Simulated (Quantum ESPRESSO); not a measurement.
# NbAu2 (P1) in Quantum ESPRESSO: convergence with SCF threshold

Aim: find how far SCF threshold must go before the results for NbAu2 settle, at PBE. This setting moves, with any that are tied to it; all else stays.

All numbers are computed with Quantum ESPRESSO 7.5; they aren't measurements. Logs are shortened: lines on timing, memory, paths and dates and some standing lists are left out, and cuts for length are marked.

## (1) The cell of the first run

The typed cell holds 3 atoms: a = 4.610 Å, b = 4.610 Å, c = 2.720 Å, α = 90.00°, β = 90.00°, γ = 120.00°.

The cell isn't the ideal one: atoms moved at random, drawn with an rms of 0.15 Å.

## (2) With SCF threshold 0.001 Ry

File pw.in:

```
&CONTROL
  calculation = 'scf'
  prefix = 'pwscf'
  outdir = './tmp'
  pseudo_dir = './pseudo'
  tprnfor = .true.
  tstress = .true.
  disk_io = 'nowf'
/
&SYSTEM
  ibrav = 0
  nat = 3
  ntyp = 2
  ecutwfc = 45
  ecutrho = 360
  nbnd = 25
  occupations = 'smearing'
  smearing = 'mp'
  degauss = 0.00734986
/
&ELECTRONS
  conv_thr = 0.001
  electron_maxstep = 120
  mixing_beta = 0.5
/
ATOMIC_SPECIES
Au   196.9666 au_pbe_v1.uspp.F.UPF
Nb    92.9064 nb_pbe_v1.uspp.F.UPF
CELL_PARAMETERS angstrom
   4.6100000000    0.0000000000    0.0000000000
  -2.3050000000    3.9923771114    0.0000000000
   0.0000000000    0.0000000000    2.7200000000
ATOMIC_POSITIONS crystal
Au     0.6789590000    0.3210670000    0.4861760000
Au     0.3343680000    0.6708580000    0.5246420000
Nb    -0.0338350000    0.0023270000    0.0145170000
K_POINTS automatic
6 6 8 0 0 0
```

Potentials or basis: GBRV 1.5 PBE.

On the command line:

```console
$ OMP_NUM_THREADS=1 pw.x -in pw.in > pw.out
```

pw.out:

```text
This program is part of the open-source Quantum ESPRESSO suite
     for quantum simulation of materials; please cite
         "P. Giannozzi et al., J. Phys.:Condens. Matter 21 395502 (2009);
         "P. Giannozzi et al., J. Phys.:Condens. Matter 29 465901 (2017);
         "P. Giannozzi et al., J. Chem. Phys. 152 154105 (2020);
     in publications or presentations arising from this work. More details at

     G-vector sticks info
     --------------------
     sticks:   dense  smooth     PW     G-vecs:    dense   smooth      PW
     Sum        1891     955    295                39049    13767    2347

     Using Slab Decomposition

     bravais-lattice index     =            0
     lattice parameter (alat)  =       8.7116  a.u.
     unit-cell volume          =     337.8298 (a.u.)^3
     number of atoms/cell      =            3
     number of atomic types    =            2
     number of electrons       =        35.00
     number of Kohn-Sham states=           25
     kinetic-energy cutoff     =      45.0000  Ry
     charge density cutoff     =     360.0000  Ry
     scf convergence threshold =      1.0E-03
     mixing beta               =       0.5000
     number of iterations used =            8  plain     mixing
     Exchange-correlation= SLA  PW   PBE  PBE
                           (   1   4   3   4   0   0   0)

     celldm(1)=   8.711637  celldm(2)=   0.000000  celldm(3)=   0.000000
     celldm(4)=   0.000000  celldm(5)=   0.000000  celldm(6)=   0.000000

     crystal axes: (cart. coord. in units of alat)
               a(1) = (   1.000000   0.000000   0.000000 )
               a(2) = (  -0.500000   0.866025   0.000000 )
               a(3) = (   0.000000   0.000000   0.590022 )

     reciprocal axes: (cart. coord. in units 2 pi/alat)
               b(1) = (  1.000000  0.577350 -0.000000 )
               b(2) = (  0.000000  1.154701  0.000000 )
               b(3) = (  0.000000 -0.000000  1.694853 )

     PseudoPot. # 1 for Au read from file:
     au_pbe_v1.uspp.F.UPF
     Pseudo is Ultrasoft + core correction, Zval = 11.0
     Generated by new atomic code, or converted to UPF format
     Using radial grid of  985 points,  7 beta functions with:
                l(1) =   0
                l(2) =   0
                l(3) =   1
                l(4) =   1
                l(5) =   2
                l(6) =   2
                l(7) =   3
     Q(r) pseudized with  6 coefficients,  rinner =    1.900   1.900   1.900
                                                       1.900   1.900   1.900
                                                       1.900

     PseudoPot. # 2 for Nb read from file:
     nb_pbe_v1.uspp.F.UPF
     Pseudo is Ultrasoft + core correction, Zval = 13.0
     Generated by new atomic code, or converted to UPF format
     Using radial grid of  887 points,  6 beta functions with:
                l(1) =   0
                l(2) =   0
                l(3) =   1
                l(4) =   1
                l(5) =   2
                l(6) =   2
     Q(r) pseudized with  6 coefficients,  rinner =    1.000   1.000   1.000
                                                       1.000   1.000

     atomic species   valence    mass     pseudopotential
     Au               11.00   196.96660     Au( 1.00)
     Nb               13.00    92.90640     Nb( 1.00)

     No symmetry found

   Cartesian axes

     site n.     atom                  positions (alat units)
         1        Au     tau(   1) = (   0.5184255   0.2780522   0.2868544  )
         2        Au     tau(   2) = (  -0.0010610   0.5809801   0.3095502  )
         3        Nb     tau(   3) = (  -0.0349985   0.0020152   0.0085653  )

     number of k points=   148  Methfessel-Paxton smearing, width (Ry)=  0.0073

     Number of k-points >= 100: set verbosity='high' to print them.

     Dense  grid:    39049 G-vectors     FFT dimensions: (  54,  54,  32)

     Smooth grid:    13767 G-vectors     FFT dimensions: (  40,  40,  24)

     Check: negative core charge=   -0.000001

     Initial potential from superposition of free atoms

     starting charge      34.9970, renormalised to      35.0000
     Starting wfcs are   31 randomized atomic wfcs

     Self-consistent Calculation

     iteration #  1     ecut=    45.00 Ry     beta= 0.50
     Davidson diagonalization with overlap
     ethr =  1.00E-02,  avg # of iterations =  3.2

     total energy              =    -347.76185577 Ry
     estimated scf accuracy    <       0.46975444 Ry
[... 22 lines left out ...]
     iteration #  5     ecut=    45.00 Ry     beta= 0.50
     Davidson diagonalization with overlap
     ethr =  4.05E-06,  avg # of iterations =  6.1

     End of self-consistent calculation

     Number of k-points >= 100: set verbosity='high' to print the bands.

     the Fermi energy is    18.1956 ev

!    total energy              =    -347.91392859 Ry
     estimated scf accuracy    <       0.00018726 Ry
     smearing contrib. (-TS)   =      -0.00000169 Ry
     internal energy E=F+TS    =    -347.91392689 Ry

     The total energy is F=E-TS. E is the sum of the following terms:
     one-electron contribution =       7.40387610 Ry
     hartree contribution      =      31.49497982 Ry
     xc contribution           =    -142.98988470 Ry
     ewald contribution        =    -243.82289812 Ry

     convergence has been achieved in   5 iterations

     Forces acting on atoms (cartesian axes, Ry/au):

     atom    1 type  1   force =    -0.07510055    0.04429486    0.00671453
     atom    2 type  1   force =     0.00593731   -0.02996388   -0.00217313
     atom    3 type  2   force =     0.06916324   -0.01433098   -0.00454141

     Total force =     0.116596     Total SCF correction =     0.006332

     Computing stress (Cartesian axis) and pressure

          total   stress  (Ry/bohr**3)                   (kbar)     P=       88.24
   0.00053459   0.00014915  -0.00002231           78.64       21.94       -3.28
   0.00014915   0.00070051   0.00001258           21.94      103.05        1.85
  -0.00002231   0.00001258   0.00056442           -3.28        1.85       83.03

=------------------------------------------------------------------------------=
   JOB DONE.
=------------------------------------------------------------------------------=
```

Run time: 56 s. Hardware: 1 thread of Arm Neoverse V2, shared host; peak memory 0.37 GiB.

Results:

```yaml
Free_energy: -4733.6101 eV
Pressure: 8.8 GPa
Largest_force: 2.248 eV/Å
Band_gap_on_the_k_mesh: none (metal or under the smearing width)
```

## (3) With SCF threshold 0.0001 Ry

Changes to pw.in since step 2:

```diff
@@ -21,3 +21,3 @@
 &ELECTRONS
-  conv_thr = 0.001
+  conv_thr = 0.0001
   electron_maxstep = 120
```

Potentials or basis: GBRV 1.5 PBE.

On the command line:

```console
$ OMP_NUM_THREADS=1 pw.x -in pw.in > pw.out
```

It took 65 s on 1 thread of Arm Neoverse V2, shared host; peak memory 0.37 GiB.

Results:

- Free energy: -4733.6114 eV
- Pressure: 14.1 GPa
- Largest force: 2.246 eV/Å
- Band gap on the k mesh: none (metal or under the smearing width)

## (4) With SCF threshold 1e-05 Ry

Changes to pw.in since step 3:

```diff
@@ -21,3 +21,3 @@
 &ELECTRONS
-  conv_thr = 0.0001
+  conv_thr = 1d-05
   electron_maxstep = 120
```

On the command line:

```console
$ OMP_NUM_THREADS=1 pw.x -in pw.in > pw.out
```

Run time: 65 s. Hardware: 1 thread of Arm Neoverse V2, shared host; peak memory 0.37 GiB.

Results:

```
Free energy            : -4733.6114 eV
Pressure               : 14.1 GPa
Largest force          : 2.246 eV/Å
Band gap on the k mesh : none (metal or under the smearing width)
```

## (5) With SCF threshold 1e-06 Ry

Changes to pw.in since step 4:

```diff
@@ -21,3 +21,3 @@
 &ELECTRONS
-  conv_thr = 1d-05
+  conv_thr = 1d-06
   electron_maxstep = 120
```

On the command line:

```console
$ OMP_NUM_THREADS=1 pw.x -in pw.in > pw.out
```

It took 84 s on 1 thread of Arm Neoverse V2, shared host; peak memory 0.37 GiB.

What came out:

```yaml
Free_energy: -4733.6115 eV
Pressure: 13.3 GPa
Largest_force: 2.244 eV/Å
Band_gap_on_the_k_mesh: none (metal or under the smearing width)
```

## (6) With SCF threshold 1e-07 Ry

Changes to pw.in since step 5:

```diff
@@ -21,3 +21,3 @@
 &ELECTRONS
-  conv_thr = 1d-06
+  conv_thr = 1d-07
   electron_maxstep = 120
```

Potentials or basis: GBRV 1.5 PBE.

On the command line:

```console
$ OMP_NUM_THREADS=1 pw.x -in pw.in > pw.out
```

It took 94 s on 1 thread of Arm Neoverse V2, shared host; peak memory 0.37 GiB.

The run converged. Its results:

* Free energy: -4733.6115 eV
* Pressure: 13.3 GPa
* Largest force: 2.249 eV/Å
* Band gap on the k mesh: none (metal or under the smearing width)

## (7) With SCF threshold 1e-08 Ry

Changes to pw.in since step 6:

```diff
@@ -21,3 +21,3 @@
 &ELECTRONS
-  conv_thr = 1d-07
+  conv_thr = 1d-08
   electron_maxstep = 120
```

On the command line:

```console
$ OMP_NUM_THREADS=1 pw.x -in pw.in > pw.out
```

It took 1.7 min on 1 thread of Arm Neoverse V2, shared host; peak memory 0.37 GiB.

The run converged. Its results:

* Free energy: -4733.6115 eV
* Pressure: 13.4 GPa
* Largest force: 2.249 eV/Å
* Band gap on the k mesh: none (metal or under the smearing width)

## (8) With SCF threshold 1e-10 Ry

Changes to pw.in since step 7:

```diff
@@ -21,3 +21,3 @@
 &ELECTRONS
-  conv_thr = 1d-08
+  conv_thr = 1d-10
   electron_maxstep = 120
```

On the command line:

```console
$ OMP_NUM_THREADS=1 pw.x -in pw.in > pw.out
```

Run time: 2 min. Hardware: 1 thread of Arm Neoverse V2, shared host; peak memory 0.37 GiB.

Results (log left out):

```
Free energy            : -4733.6115 eV
Pressure               : 13.4 GPa
Largest force          : 2.249 eV/Å
Band gap on the k mesh : none (metal or under the smearing width)
```

## (9) With SCF threshold 1e-12 Ry

Changes to pw.in since step 8:

```diff
@@ -21,3 +21,3 @@
 &ELECTRONS
-  conv_thr = 1d-10
+  conv_thr = 1d-12
   electron_maxstep = 120
```

Potentials or basis: GBRV 1.5 PBE.

On the command line:

```console
$ OMP_NUM_THREADS=1 pw.x -in pw.in > pw.out
```

It took 2.3 min on 1 thread of Arm Neoverse V2, shared host; peak memory 0.37 GiB.

It converged, with:

| Item | Value |
| --- | --- |
| Free energy | -4733.6115 eV |
| Pressure | 13.4 GPa |
| Largest force | 2.249 eV/Å |
| Band gap on the k mesh | none (metal or under the smearing width) |

## (10) Result

```csv
SCF threshold,"energy less the tightest run, at zero smearing (meV/atom)",pressure (GPa),largest force (eV/Å),SCF cycles,CPU time (s),peak memory (GiB)
0.001 Ry,0.45,8.82,2.248,5,56,0.37
0.0001 Ry,0.05,14.12,2.246,6,65,0.37
1e-05 Ry,0.05,14.12,2.246,6,65,0.37
1e-06 Ry,0.00,13.28,2.244,8,84,0.37
1e-07 Ry,0.00,13.30,2.249,9,94,0.37
1e-08 Ry,0.00,13.36,2.249,10,100,0.37
1e-10 Ry,0.00,13.35,2.249,12,120,0.37
1e-12 Ry,0.00,13.35,2.249,14,140,0.37
```

Against the tightest run, the energy stays within 1 meV/atom from 0.001 Ry on; the pressure stays within 0.1 GPa from 1e-06 Ry on; the largest force stays within 0.005 eV/Å from 0.001 Ry on. The tightest run that finished is the yardstick and may itself not be fully converged.
